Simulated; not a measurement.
# GaGeHO (singlet): correlated methods under varied settings at a displaced geometry (v1)

Aim: run GaGeHO (singlet) at one geometry under a spread of methods and options, and see what each costs and gives.

The runs use an electronic-structure code, Gaussian basis; the settings change from run to run.

28 further runs of the same task are left out: 3 for a known fault of the program, 10 that didn't finish, 15 set aside as unsound or not needed.

## Step 1: The system

The geometry is a PBE0/def2-TZVP stationary point (not a proven minimum) with its atoms shifted at random (size 0.040 Å). No spin-orbit coupling is included. The filled d shell of Ga, Ge may be among the frozen orbitals whatever the setting's name suggests; the logs give the count.

4 atoms, charge 0, spin multiplicity 1.

Atoms are counted from 1 here; the program's logs count them from 0.

Bond lengths: Ga1–H4 1.787 Å, Ge2–O3 1.694 Å.

Geometry (Å):

```xyz
4
charge 0, multiplicity 1
Ga   -0.0040    0.0621    1.6998
Ge   -0.0048   -0.1930   -1.0646
O     0.0431    0.5245   -2.5989
H    -0.0596    1.2823    0.3955
```

## Step 2: HF/cc-pVDZ

Contents of in.yaml:

```yaml
crystal:
  periodic: [false, false, false]
  atoms:
    - {symbol: Ga, position_ang: [-0.004000, 0.062148, 1.699762]}
    - {symbol: Ge, position_ang: [-0.004833, -0.192966, -1.064562]}
    - {symbol: O, position_ang: [0.043131, 0.524484, -2.598926]}
    - {symbol: H, position_ang: [-0.059646, 1.282261, 0.395451]}
basis:
  gaussian: {orbitals: cc-pVDZ}
magnetization: {spin_polarized: false}
hamiltonian: {xc: hf}
output: {forces: true, orbitals: {seedname: orbitals}}
```

Started as:

```
> dft run in.yaml --threads 1 --pin off --events-out ev --progress --plain --max-ram 2393MiB
```

The program printed:

```text
Functional definition: HF
  name "HF"
  cite "Fock, Z. Phys. 61, 126 (1930) doi:10.1007/BF01340294"
  parent pbe
  exchange = exact_x
  correlation = 0
820 factors; integrals over basis functions are off by at most 1.2e-3 eV
mean field evaluation 1: about -110851.0217 eV, gradient 5.0e1 eV
mean field evaluation 2: about -110851.0307 eV, gradient 5.0e1 eV
mean field evaluation 4: about -110857.2647 eV, gradient 4.3e0 eV
mean field evaluation 8: about -110857.3881 eV, gradient 1.4e-1 eV
mean field -110857.38856606 eV, -4073.9338879660 hartree, gradient 2.2e-5 eV, S^2 0.000000; 0 other end points of the search recorded, 0 dependent functions left out
the calculation of the forces begins
reference -110857.38856606 eV, -4073.9338879660 hartree; 36, 36 occupied and 37, 37 virtual orbitals, 820 factors
Total energy: -110857.38856606 eV, -4073.9338879660 hartree
Atom 0 at    -0.004000     0.062148     1.699762 Å, force    -0.010353     0.137423     0.393874 eV/Å
Atom 1 at    -0.004833    -0.192966    -1.064562 Å, force     0.121201     1.514270    -4.075628 eV/Å
Atom 2 at     0.043131     0.524484    -2.598926 Å, force    -0.117932    -1.629255     3.543142 eV/Å
Atom 3 at    -0.059646     1.282261     0.395451 Å, force     0.007084    -0.022438     0.138612 eV/Å
Dipole moment:    -0.028941    -0.335006     1.153223 e Å
```

It took 3.9 s on 1 thread of Arm Neoverse N1, shared host.

## Step 3: BCCD on UHF/cc-pVDZ

Edit in.yaml of step 2 so:

```diff
@@ -9,4 +9,4 @@
   gaussian: {orbitals: cc-pVDZ}
-magnetization: {spin_polarized: false}
-hamiltonian: {xc: hf}
-output: {forces: true, orbitals: {seedname: orbitals}}
+magnetization: {spin_polarized: true, initial_magnetization: 0}
+correlation: {method: bccd, electrons: outside_noble_gas}
+scf: {lower_state_search: off}
```

Launched as before.

The program printed:

```text
Functional definition: HF
  name "HF"
  cite "Fock, Z. Phys. 61, 126 (1930) doi:10.1007/BF01340294"
  parent pbe
  exchange = exact_x
  correlation = 0
these checks for a lower state are left out or cut short: stability, starts, cluster_reference, orbital_swaps, neighbouring_geometries, increment
820 factors; integrals over basis functions are off by at most 1.2e-3 eV
mean field evaluation 1: about -110851.0217 eV, gradient 3.5e1 eV
mean field evaluation 2: about -110851.0307 eV, gradient 3.5e1 eV
mean field evaluation 4: about -110857.2648 eV, gradient 3.0e0 eV
mean field evaluation 8: about -110857.3886 eV, gradient 4.5e-3 eV
mean field -110857.38856606 eV, -4073.9338879660 hartree, gradient 3.7e-6 eV, S^2 0.000000; 0 other end points of the search recorded, 0 dependent functions left out
29 core orbitals not correlated: weight in the atoms' cores, before any rotation towards them, 0.993 or more for the frozen orbitals, at most 0.007 for the correlated occupied ones
reference -110857.38856606 eV, -4073.9338879660 hartree; 7, 7 occupied and 37, 37 virtual orbitals, 820 factors
second order -9.47739274 eV of doubles, -0.00000000 eV of singles
cycle   1  -8.82967152 eV  change    6.5e-1 eV  update   2.1e-1
cycle   2  -9.55307708 eV  change   -7.2e-1 eV  update   1.7e-1
cycle   3  -9.78071033 eV  change   -2.3e-1 eV  update   5.6e-2
cycle   4  -9.78272892 eV  change   -2.0e-3 eV  update   2.4e-2
cycle   5  -9.77170570 eV  change    1.1e-2 eV  update   6.4e-3
cycle   6  -9.77079425 eV  change    9.1e-4 eV  update   3.5e-3
cycle   7  -9.76984100 eV  change    9.5e-4 eV  update   2.0e-3
cycle   8  -9.76899510 eV  change    8.5e-4 eV  update   7.7e-4
cycle   9  -9.76883456 eV  change    1.6e-4 eV  update   3.0e-4
cycle  10  -9.76911745 eV  change   -2.8e-4 eV  update   1.4e-4
cycle  11  -9.76910871 eV  change    8.7e-6 eV  update   7.3e-5
cycle  12  -9.76908435 eV  change    2.4e-5 eV  update   4.1e-5
cycle  13  -9.76916467 eV  change   -8.0e-5 eV  update   2.2e-5
cycle  14  -9.76912747 eV  change    3.7e-5 eV  update   1.1e-5
cycle  15  -9.76913126 eV  change   -3.8e-6 eV  update   7.7e-6
Total energy: -110867.15769732 eV, -4074.2928969181 hartree
Checks for a lower state left out: stability, starts, cluster_reference, orbital_swaps, neighbouring_geometries, increment
```

It took 6.5 s on 1 thread of Arm Neoverse N1, shared host.

From the report: ⟨S²⟩ of the determinant 0.000 (pure singlet: 0.00); correlation -9.7691 eV; largest double amplitude 0.06.

## Step 4: MP2 on RHF/STO-3G

Edit in.yaml of step 3 so:

```diff
@@ -8,5 +8,4 @@
 basis:
-  gaussian: {orbitals: cc-pVDZ}
-magnetization: {spin_polarized: true, initial_magnetization: 0}
-correlation: {method: bccd, electrons: outside_noble_gas}
-scf: {lower_state_search: off}
+  gaussian: {orbitals: STO-3G}
+magnetization: {spin_polarized: false}
+correlation: {method: mp2, electrons: valence}
```

Launched as before.

The program printed:

```text
Functional definition: HF
  name "HF"
  cite "Fock, Z. Phys. 61, 126 (1930) doi:10.1007/BF01340294"
  parent pbe
  exchange = exact_x
  correlation = 0
437 factors; integrals over basis functions are off by at most 7.7e-5 eV
mean field evaluation 1: about -109569.2291 eV, gradient 3.6e1 eV
mean field evaluation 2: about -109569.2583 eV, gradient 3.6e1 eV
mean field evaluation 4: about -109575.8272 eV, gradient 8.4e0 eV
mean field evaluation 8: about -109576.4553 eV, gradient 1.4e0 eV
mean field evaluation 16: about -109576.7937 eV, gradient 3.1e-1 eV
mean field evaluation 32: about -109576.7193 eV, gradient 2.5e0 eV
mean field evaluation 64: about -109576.8218 eV, gradient 7.6e-2 eV
mean field -109576.82316703 eV, -4026.8739775501 hartree, gradient 1.4e-6 eV, S^2 0.000000; 7 other end points of the search recorded, 0 dependent functions left out; unrestricted orbitals would lower it
mean field evaluation 96: about -109579.4472 eV, gradient 7.0e0 eV
unrestricted determinant -109582.23218680 eV, -4027.0727553601 hartree, S^2 1.7512
19 core orbitals not correlated: weight in the atoms' cores, before any rotation towards them, 1.000 or more for the frozen orbitals, at most 0.000 for the correlated occupied ones
reference -109576.82316703 eV, -4026.8739775501 hartree; 17, 17 occupied and 6, 6 virtual orbitals, 437 factors
second order -5.96530409 eV of doubles, -0.00000000 eV of singles
Total energy: -109582.78847112 eV, -4027.0931984319 hartree
```

Wall time 8.5 s (1 thread of Arm Neoverse N1, shared host).

## Step 5: CCSD(T) on RHF/6-31G

Edit in.yaml of step 4 so:

```diff
@@ -8,4 +8,4 @@
 basis:
-  gaussian: {orbitals: STO-3G}
+  gaussian: {orbitals: 6-31G, fitting: {mean_field: def2-universal-jkfit}}
 magnetization: {spin_polarized: false}
-correlation: {method: mp2, electrons: valence}
+correlation: {method: ccsd_t, electrons: valence}
```

Same command.

The program printed:

```text
Functional definition: HF
  name "HF"
  cite "Fock, Z. Phys. 61, 126 (1930) doi:10.1007/BF01340294"
  parent pbe
  exchange = exact_x
  correlation = 0
627 factors; integrals over basis functions are off by at most 9.7e-2 eV
mean field evaluation 1: about -110833.6159 eV, gradient 5.0e1 eV
mean field evaluation 2: about -110817.1379 eV, gradient 1.0e2 eV
mean field evaluation 4: about -110840.1414 eV, gradient 1.2e0 eV
mean field evaluation 8: about -110840.1557 eV, gradient 2.9e-6 eV
mean field evaluation 16: about -110834.5176 eV, gradient 1.1e1 eV
mean field -110840.15566609 eV, -4073.3005905729 hartree, gradient 2.9e-6 eV, S^2 0.000000; 0 other end points of the search recorded, 0 dependent functions left out; unrestricted orbitals would lower it
mean field evaluation 32: about -110840.4389 eV, gradient 7.8e-2 eV
19 core orbitals not correlated: weight in the atoms' cores, before any rotation towards them, 1.000 or more for the frozen orbitals, at most 0.000 for the correlated occupied ones
reference -110840.15566609 eV, -4073.3005905729 hartree; 17, 17 occupied and 33, 33 virtual orbitals, 627 factors
second order -15.81828267 eV of doubles, -0.00000000 eV of singles
cycle   1  -14.03720917 eV  change     1.8e0 eV  update   2.3e-1
cycle   2  -14.83091710 eV  change   -7.9e-1 eV  update   1.4e-1
cycle   3  -15.09907071 eV  change   -2.7e-1 eV  update   4.9e-2
cycle   4  -15.08439084 eV  change    1.5e-2 eV  update   1.7e-2
cycle   5  -15.06385271 eV  change    2.1e-2 eV  update   7.0e-3
cycle   6  -15.07231529 eV  change   -8.5e-3 eV  update   3.0e-3
cycle   7  -15.07361728 eV  change   -1.3e-3 eV  update   1.3e-3
cycle   8  -15.07227015 eV  change    1.3e-3 eV  update   5.5e-4
cycle   9  -15.07202208 eV  change    2.5e-4 eV  update   2.5e-4
cycle  10  -15.07227719 eV  change   -2.6e-4 eV  update   9.6e-5
cycle  11  -15.07219419 eV  change    8.3e-5 eV  update   4.6e-5
cycle  12  -15.07214432 eV  change    5.0e-5 eV  update   2.4e-5
cycle  13  -15.07218454 eV  change   -4.0e-5 eV  update   9.4e-6
perturbative correction -0.47718981 eV, -0.0175364021 hartree
Total energy: -110855.70504044 eV, -4073.8720195405 hartree
```

Wall time 7 s (1 thread of Arm Neoverse N1, shared host).

From the report: correlation -15.5494 eV; T1 0.025; largest double amplitude 0.08.

## Step 6: NEVPT2(2,2)/STO-3G

Edit in.yaml of step 5 so:

```diff
@@ -8,4 +8,4 @@
 basis:
-  gaussian: {orbitals: 6-31G, fitting: {mean_field: def2-universal-jkfit}}
-magnetization: {spin_polarized: false}
-correlation: {method: ccsd_t, electrons: valence}
+  gaussian: {orbitals: STO-3G}
+correlation: {method: sc_nevpt2, electrons: outside_noble_gas, active_space: {window: {electrons: 2, orbitals: 2}}}
+scf: {lower_state_search: off}
```

Launched as before.

The program printed:

```text
Functional definition: HF
  name "HF"
  cite "Fock, Z. Phys. 61, 126 (1930) doi:10.1007/BF01340294"
  parent pbe
  exchange = exact_x
  correlation = 0
these checks for a lower state are left out or cut short: stability, starts, cluster_reference, orbital_swaps, neighbouring_geometries, increment
437 factors; integrals over basis functions are off by at most 7.7e-5 eV
mean field evaluation 1: about -109569.2291 eV, gradient 3.6e1 eV
mean field evaluation 2: about -109569.2583 eV, gradient 3.6e1 eV
mean field evaluation 4: about -109575.8272 eV, gradient 8.4e0 eV
mean field evaluation 8: about -109576.4553 eV, gradient 1.4e0 eV
mean field evaluation 16: about -109576.7937 eV, gradient 3.1e-1 eV
mean field -109576.82316703 eV, -4026.8739775501 hartree, gradient 1.4e-6 eV, S^2 0.000000; 0 other end points of the search recorded, 0 dependent functions left out
reference -109576.82316703 eV, -4026.8739775501 hartree; 36, 36 occupied and 6, 6 virtual orbitals, 437 factors
state -109577.11228543 eV, -4026.8846024552 hartree
state -109577.11228543 eV, -4026.8846024552 hartree; corrected -109581.84564382 eV, -4027.0585501675 hartree
Total energy: -109581.84564382 eV, -4027.0585501675 hartree
Checks for a lower state left out: stability, starts, cluster_reference, orbital_swaps, neighbouring_geometries, increment
```

It took 5.5 s on 1 thread of Arm Neoverse N1, shared host.

From the report: 4 determinants; active occupations 1.96, 0.04.

[end of part 1 of 2]
